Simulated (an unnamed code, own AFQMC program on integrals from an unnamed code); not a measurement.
# The carbon atom (triplet): quantum Monte Carlo beside coupled cluster, def2-SVP

How near does AFQMC come to the top of the ladder for the carbon atom (triplet)?

Method: def2-SVP, frozen cores; program: unnamed code, Gaussian basis, and an in-house AFQMC program on its integrals; all values are calculated.

To be run: Full CI; PBE (unrestricted); r2SCAN (unrestricted); PBE0 (unrestricted); B3LYP (unrestricted); wB97M-V (unrestricted); B2PLYP (unrestricted); CCSD(T) on UHF; Full CI; Full CI (quintet); CCSDT(Q) on UHF; Phaseless AFQMC, CISD trial on UHF; Phaseless AFQMC, single-determinant trial on UHF; Free-projection AFQMC, CISD trial on UHF.

### Step 1. The atom

A free atom, in its lowest state of this spin that the program finds.

1 atom, charge 0, spin multiplicity 3.

### Step 2. Full CI

in.yaml

```yaml
crystal:
  periodic: [false, false, false]
  atoms:
    - {symbol: C, position_ang: [0.000000, 0.000000, 0.000000]}
basis:
  gaussian: {orbitals: def2-SVP}
magnetization: {spin_polarized: false, initial_magnetization: 2}
correlation: {method: fci, electrons: outside_noble_gas}
```

On the command line:

```bash
$ dft run in.yaml --threads 1 --pin off --events-out ev --progress --plain --max-ram 15360MiB --backend cuda --devices 0, --max-vram 18GiB
```

The log of the run:

```text
Functional definition: HF
  name "HF"
  cite "Fock, Z. Phys. 61, 126 (1930) doi:10.1007/BF01340294"
  parent pbe
  exchange = exact_x
  correlation = 0
91 factors; integrals over basis functions are off by at most 5.3e-8 eV
mean field evaluation 1: about -1023.7524 eV, gradient 6.7e0 eV
mean field evaluation 2: about -1023.7524 eV, gradient 6.7e0 eV
mean field evaluation 4: about -1024.2650 eV, gradient 6.9e-1 eV
mean field evaluation 8: about -1024.2682 eV, gradient 3.4e-5 eV
mean field evaluation 16: about -1024.2682 eV, gradient 2.6e-7 eV
mean field -1024.26824278 eV, -37.6411636484 hartree, gradient 9.7e-7 eV, S^2 2.000000; 3 other end points of the search recorded, 0 dependent functions left out
mean field evaluation 32: about -1024.0867 eV, gradient 6.0e0 eV
1 core orbitals not correlated: weight in the atoms' cores, before any rotation towards them, 1.000 or more for the frozen orbitals, at most 0.000 for the correlated occupied ones
reference -1024.26824278 eV, -37.6411636484 hartree; 3, 1 occupied and 10, 12 virtual orbitals, 91 factors
state -1026.29591154 eV, -37.7156791006 hartree
Total energy: -1026.29591154 eV, -37.7156791006 hartree
```

Wall time 3 s (1 × NVIDIA H100 80GB HBM3 with 1 thread of AMD EPYC 7R13 (Zen 3), shared host).

From the report: 756 determinants, symmetry B2g.

### Step 3. PBE (unrestricted)

in.yaml

```yaml
crystal:
  periodic: [false, false, false]
  atoms:
    - {symbol: C, position_ang: [0.000000, 0.000000, 0.000000]}
basis:
  gaussian: {orbitals: def2-SVP}
magnetization: {spin_polarized: true, initial_magnetization: 2}
hamiltonian: {xc: {name: PBE}}
output: {orbitals: {seedname: orbitals}}
```

On the command line:

```bash
$ dft run in.yaml --threads 1 --pin off --events-out ev --progress --plain --max-ram 5120MiB --backend cpu
```

The log of the run:

```text
Functional definition: PBE
  name "PBE"
  cite "Perdew, Burke & Ernzerhof, Phys. Rev. Lett. 77, 3865 (1996) doi:10.1103/PhysRevLett.77.3865"
  parent pbe
  parameter kappa = 0.804
  parameter beta = 0.06672455060314922
  exchange = pbe_x(kappa = kappa, mu = beta*pi^2/3)
  correlation = pbe_c(beta = beta)
149 factors; their error is unknown
mean field evaluation 1: about -1027.1121 eV, gradient 4.8e0 eV
mean field evaluation 2: about -1027.2183 eV, gradient 2.6e0 eV
mean field evaluation 4: about -1027.2713 eV, gradient 2.4e-3 eV
mean field evaluation 8: about -1027.2635 eV, gradient 4.9e-5 eV
mean field evaluation 16: about -1027.1656 eV, gradient 4.5e0 eV
mean field -1027.26348325 eV, -37.7512367051 hartree, gradient 5.0e-5 eV, S^2 2.001906; 2 other end points of the search recorded, 0 dependent functions left out
reference -1027.26349624 eV, -37.7512371826 hartree; 4, 2 occupied and 10, 12 virtual orbitals, 149 factors
Total energy: -1027.26349624 eV, -37.7512371826 hartree
```

Run time: 0.47 s. Hardware: 1 thread of AMD EPYC 7R13 (Zen 3), shared host.

From the report: ⟨S²⟩ of the determinant 2.002 (pure triplet: 2.00).

### Step 4. r2SCAN (unrestricted)

in.yaml, as its differences from that of step 3:

```diff
@@ -7,3 +7,2 @@
 magnetization: {spin_polarized: true, initial_magnetization: 2}
-hamiltonian: {xc: {name: PBE}}
-output: {orbitals: {seedname: orbitals}}
+hamiltonian: {xc: {name: r2SCAN}}
```

Launched as before.

The log of the run:

```text
Functional definition: r2SCAN
  name "r2SCAN"
  cite "Furness, Kaplan, Ning, Perdew & Sun, J. Phys. Chem. Lett. 11, 8208 (2020) doi:10.1021/acs.jpclett.0c02405"
  cite "Furness, Kaplan, Ning, Perdew & Sun, J. Phys. Chem. Lett. 11, 9248 (2020) doi:10.1021/acs.jpclett.0c03077"
  parent r2scan
  parameter k0 = 0.174
  parameter k1 = 0.065
  parameter a1 = 4.9479
  exchange = r2scan_x(k0 = k0, k1 = k1, a1 = a1)
  correlation = r2scan_c
149 factors; their error is unknown
mean field evaluation 1: about -1028.1494 eV, gradient 4.3e0 eV
mean field evaluation 2: about -1028.2428 eV, gradient 1.3e0 eV
mean field evaluation 4: about -1028.2563 eV, gradient 4.3e-3 eV
mean field evaluation 8: about -1028.2473 eV, gradient 9.5e-4 eV
mean field evaluation 16: about -1028.2473 eV, gradient 1.4e-5 eV
mean field -1028.24725811 eV, -37.7873897644 hartree, gradient 1.4e-5 eV, S^2 2.004535; 1 other end points of the search recorded, 0 dependent functions left out
reference -1028.24726255 eV, -37.7873899276 hartree; 4, 2 occupied and 10, 12 virtual orbitals, 149 factors
Total energy: -1028.24726255 eV, -37.7873899276 hartree
```

Wall time 0.87 s (1 thread of AMD EPYC 7R13 (Zen 3), shared host).

From the report: ⟨S²⟩ of the determinant 2.005 (pure triplet: 2.00).

### Step 5. PBE0 (unrestricted)

in.yaml, as its differences from that of step 4:

```diff
@@ -7,2 +7,3 @@
 magnetization: {spin_polarized: true, initial_magnetization: 2}
-hamiltonian: {xc: {name: r2SCAN}}
+hamiltonian: {xc: {name: PBE0}}
+output: {orbitals: {seedname: orbitals}}
```

The command is unchanged.

The log of the run:

```text
Functional definition: PBE0
  name "PBE0"
  cite "Adamo & Barone, J. Chem. Phys. 110, 6158 (1999) doi:10.1063/1.478522"
  cite "Perdew, Burke & Ernzerhof, Phys. Rev. Lett. 77, 3865 (1996) doi:10.1103/PhysRevLett.77.3865"
  parent pbe
  parameter a = 0.25
  parameter kappa = 0.804
  parameter beta = 0.06672455060314922
  exchange = (1 - a)*pbe_x(kappa = kappa, mu = beta*pi^2/3) + a*exact_x
  correlation = pbe_c(beta = beta)
73 factors; integrals over basis functions are off by at most 1.6e-4 eV
mean field evaluation 1: about -1027.4478 eV, gradient 3.5e0 eV
mean field evaluation 2: about -1027.5158 eV, gradient 8.0e-1 eV
mean field evaluation 4: about -1027.5195 eV, gradient 2.6e-1 eV
mean field evaluation 8: about -1027.5200 eV, gradient 3.0e-5 eV
mean field -1027.51999624 eV, -37.7606633837 hartree, gradient 3.4e-5 eV, S^2 2.002432; 0 other end points of the search recorded, 0 dependent functions left out
reference -1027.52000597 eV, -37.7606637414 hartree; 4, 2 occupied and 10, 12 virtual orbitals, 73 factors
Total energy: -1027.52000597 eV, -37.7606637414 hartree
```

It took 0.23 s on 1 thread of AMD EPYC 7R13 (Zen 3), shared host.

From the report: ⟨S²⟩ of the determinant 2.002 (pure triplet: 2.00).

### Step 6. B3LYP (unrestricted)

in.yaml, as its differences from that of step 5:

```diff
@@ -7,3 +7,2 @@
 magnetization: {spin_polarized: true, initial_magnetization: 2}
-hamiltonian: {xc: {name: PBE0}}
-output: {orbitals: {seedname: orbitals}}
+hamiltonian: {xc: {name: B3LYP}}
```

The command is unchanged.

The log of the run, cut to the lines that bear on the results:

```text
Functional definition: B3LYP
  name "B3LYP"
  cite "Stephens, Devlin, Chabalowski & Frisch, J. Phys. Chem. 98, 11623 (1994) doi:10.1021/j100096a001"
  cite "Becke, Phys. Rev. A 38, 3098 (1988) doi:10.1103/PhysRevA.38.3098"
  cite "Lee, Yang & Parr, Phys. Rev. B 37, 785 (1988) doi:10.1103/PhysRevB.37.785"
  cite "Vosko, Wilk & Nusair, Can. J. Phys. 58, 1200 (1980) doi:10.1139/p80-159"
[...]
73 factors; integrals over basis functions are off by at most 1.6e-4 eV
[...]
mean field -1028.97291004 eV, -37.8140569812 hartree, gradient 1.8e-5 eV, S^2 2.002648; 0 other end points of the search recorded, 0 dependent functions left out
reference -1028.97301107 eV, -37.8140606939 hartree; 4, 2 occupied and 10, 12 virtual orbitals, 73 factors
Total energy: -1028.97301107 eV, -37.8140606939 hartree
```

Wall time 0.22 s (1 thread of AMD EPYC 7R13 (Zen 3), shared host).

From the report: ⟨S²⟩ of the determinant 2.003 (pure triplet: 2.00).

### Step 7. wB97M-V (unrestricted)

in.yaml, as its differences from that of step 6:

```diff
@@ -7,2 +7,3 @@
 magnetization: {spin_polarized: true, initial_magnetization: 2}
-hamiltonian: {xc: {name: B3LYP}}
+hamiltonian: {xc: {name: wB97M-V}}
+output: {orbitals: {seedname: orbitals}}
```

Launched as before.

The log of the run, cut to the lines that bear on the results:

```text
Functional definition: wB97M-V
  name "wB97M-V"
  cite "Mardirossian & Head-Gordon, J. Chem. Phys. 144, 214110 (2016) doi:10.1063/1.4952647"
  cite "Becke, J. Chem. Phys. 107, 8554 (1997) doi:10.1063/1.475007"
  cite "Vydrov & Van Voorhis, J. Chem. Phys. 133, 244103 (2010) doi:10.1063/1.3521275"
  # Of w^i u^j: cxij and so on, Table III.
[...]
  gx(w, u) = 1 - cx + cx01*u + cx10*w
  gss(w, u) = css00 + css04*u^4 + css10*w + css20*w^2 + css43*w^4*u^3
  gos(w, u) = cos00 + cos10*w + (cos20 + cos21*u)*w^2 + (cos60 + cos61*u)*w^6
[...]
      + integral(e_c_pw_mod_opposite_spin*gos(b97_w_opposite, b97_u_opposite)) + vv10(b, c)
73 factors; integrals over basis functions are off by at most 1.6e-4 eV
27 factors; integrals over basis functions are off by at most 1.6e-4 eV
[...]
mean field -1028.57617816 eV, -37.7994773534 hartree, gradient 1.0e-5 eV, S^2 2.001813; 0 other end points of the search recorded, 0 dependent functions left out
reference -1028.57619494 eV, -37.7994779700 hartree; 4, 2 occupied and 10, 12 virtual orbitals, 73 factors
Total energy: -1028.57619494 eV, -37.7994779700 hartree
```

It took 0.56 s on 1 thread of AMD EPYC 7R13 (Zen 3), shared host.

From the report: ⟨S²⟩ of the determinant 2.002 (pure triplet: 2.00).

### Step 8. B2PLYP (unrestricted)

in.yaml

```yaml
crystal:
  periodic: [false, false, false]
  atoms:
    - {symbol: C, position_ang: [0.000000, 0.000000, 0.000000]}
basis:
  gaussian: {orbitals: def2-SVP}
magnetization: {spin_polarized: true, initial_magnetization: 2}
hamiltonian: {xc: {name: B2PLYP}}
correlation: {electrons: outside_noble_gas}
```

The command is unchanged.

The log of the run, cut to the lines that bear on the results:

```text
Functional definition: B2PLYP
  name "B2PLYP"
  cite "Grimme, J. Chem. Phys. 124, 034108 (2006) doi:10.1063/1.2148954"
  cite "Becke, Phys. Rev. A 38, 3098 (1988) doi:10.1103/PhysRevA.38.3098"
  cite "Lee, Yang & Parr, Phys. Rev. B 37, 785 (1988) doi:10.1103/PhysRevB.37.785"
[...]
73 factors; integrals over basis functions are off by at most 1.6e-4 eV
[...]
mean field -1027.47932909 eV, -37.7591688937 hartree, gradient 1.2e-6 eV, S^2 2.003868; 0 other end points of the search recorded, 0 dependent functions left out
1 core orbitals not correlated: weight in the atoms' cores, before any rotation towards them, 1.000 or more for the frozen orbitals, at most 0.000 for the correlated occupied ones
reference -1027.47939338 eV, -37.7591712561 hartree; 3, 1 occupied and 10, 12 virtual orbitals, 73 factors
second order -1.68897828 eV of doubles, -0.00000000 eV of singles
Total energy: -1027.93541751 eV, -37.7759298340 hartree
```

Run time: 0.27 s. Hardware: 1 thread of AMD EPYC 7R13 (Zen 3), shared host.

From the report: ⟨S²⟩ of the determinant 2.004 (pure triplet: 2.00).

### Step 9. CCSD(T) on UHF

in.yaml

```yaml
crystal:
  periodic: [false, false, false]
  atoms:
    - {symbol: C, position_ang: [0.000000, 0.000000, 0.000000]}
basis:
  gaussian: {orbitals: def2-SVP}
magnetization: {spin_polarized: true, initial_magnetization: 2}
correlation: {method: ccsd_t, electrons: outside_noble_gas, hamiltonian_folder: ham}
```

On the command line:

```bash
$ dft run in.yaml --threads 1 --pin off --events-out ev --progress --plain --max-ram 15360MiB --backend cuda --devices 0, --max-vram 18GiB
```

The log of the run, cut to the lines that bear on the results:

```text
Functional definition: HF
  name "HF"
  cite "Fock, Z. Phys. 61, 126 (1930) doi:10.1007/BF01340294"
  parent pbe
[...]
73 factors; integrals over basis functions are off by at most 1.6e-4 eV
[...]
mean field -1024.37888964 eV, -37.6452298453 hartree, gradient 1.3e-6 eV, S^2 2.006584; 4 other end points of the search recorded, 0 dependent functions left out
1 core orbitals not correlated: weight in the atoms' cores, before any rotation towards them, 1.000 or more for the frozen orbitals, at most 0.000 for the correlated occupied ones
reference -1024.37888964 eV, -37.6452298453 hartree; 3, 1 occupied and 10, 12 virtual orbitals, 73 factors
second order -1.36297038 eV of doubles, -0.00000000 eV of singles
cycle   1  -1.70498761 eV  change   -3.4e-1 eV  update   4.4e-2
[...]
cycle   9  -1.88209891 eV  change    1.5e-6 eV  update   2.2e-7
perturbative correction -0.02748518 eV, -0.0010100616 hartree
Total energy: -1026.28847372 eV, -37.7154057661 hartree
```

Wall time 2.8 s (1 × NVIDIA H100 80GB HBM3 with 1 thread of AMD EPYC 7R13 (Zen 3), shared host).

From the report: ⟨S²⟩ of the determinant 2.007 (pure triplet: 2.00); correlation -1.9096 eV; T1 0.007; largest double amplitude 0.13.

This run also writes the integrals to the folder ham.

### Step 10. Full CI

in.yaml

```yaml
hamiltonian:
  integrals:
    folder: ../ham
correlation: {method: fci}
```

The command is unchanged.

The log of the run:

```text
Functional definition: HF
  name "HF"
  cite "Fock, Z. Phys. 61, 126 (1930) doi:10.1007/BF01340294"
  parent pbe
  exchange = exact_x
  correlation = 0
reference -1024.37888964 eV, -37.6452298453 hartree; 3, 1 occupied and 10, 12 virtual orbitals, 73 factors
state -1026.29761669 eV, -37.7157417638 hartree
Total energy: -1026.29761669 eV, -37.7157417638 hartree
```

Wall time 1.8 s (1 × NVIDIA H100 80GB HBM3 with 1 thread of AMD EPYC 7R13 (Zen 3), shared host).

From the report: 471 determinants.

(Part 1 of 2 ends here.)
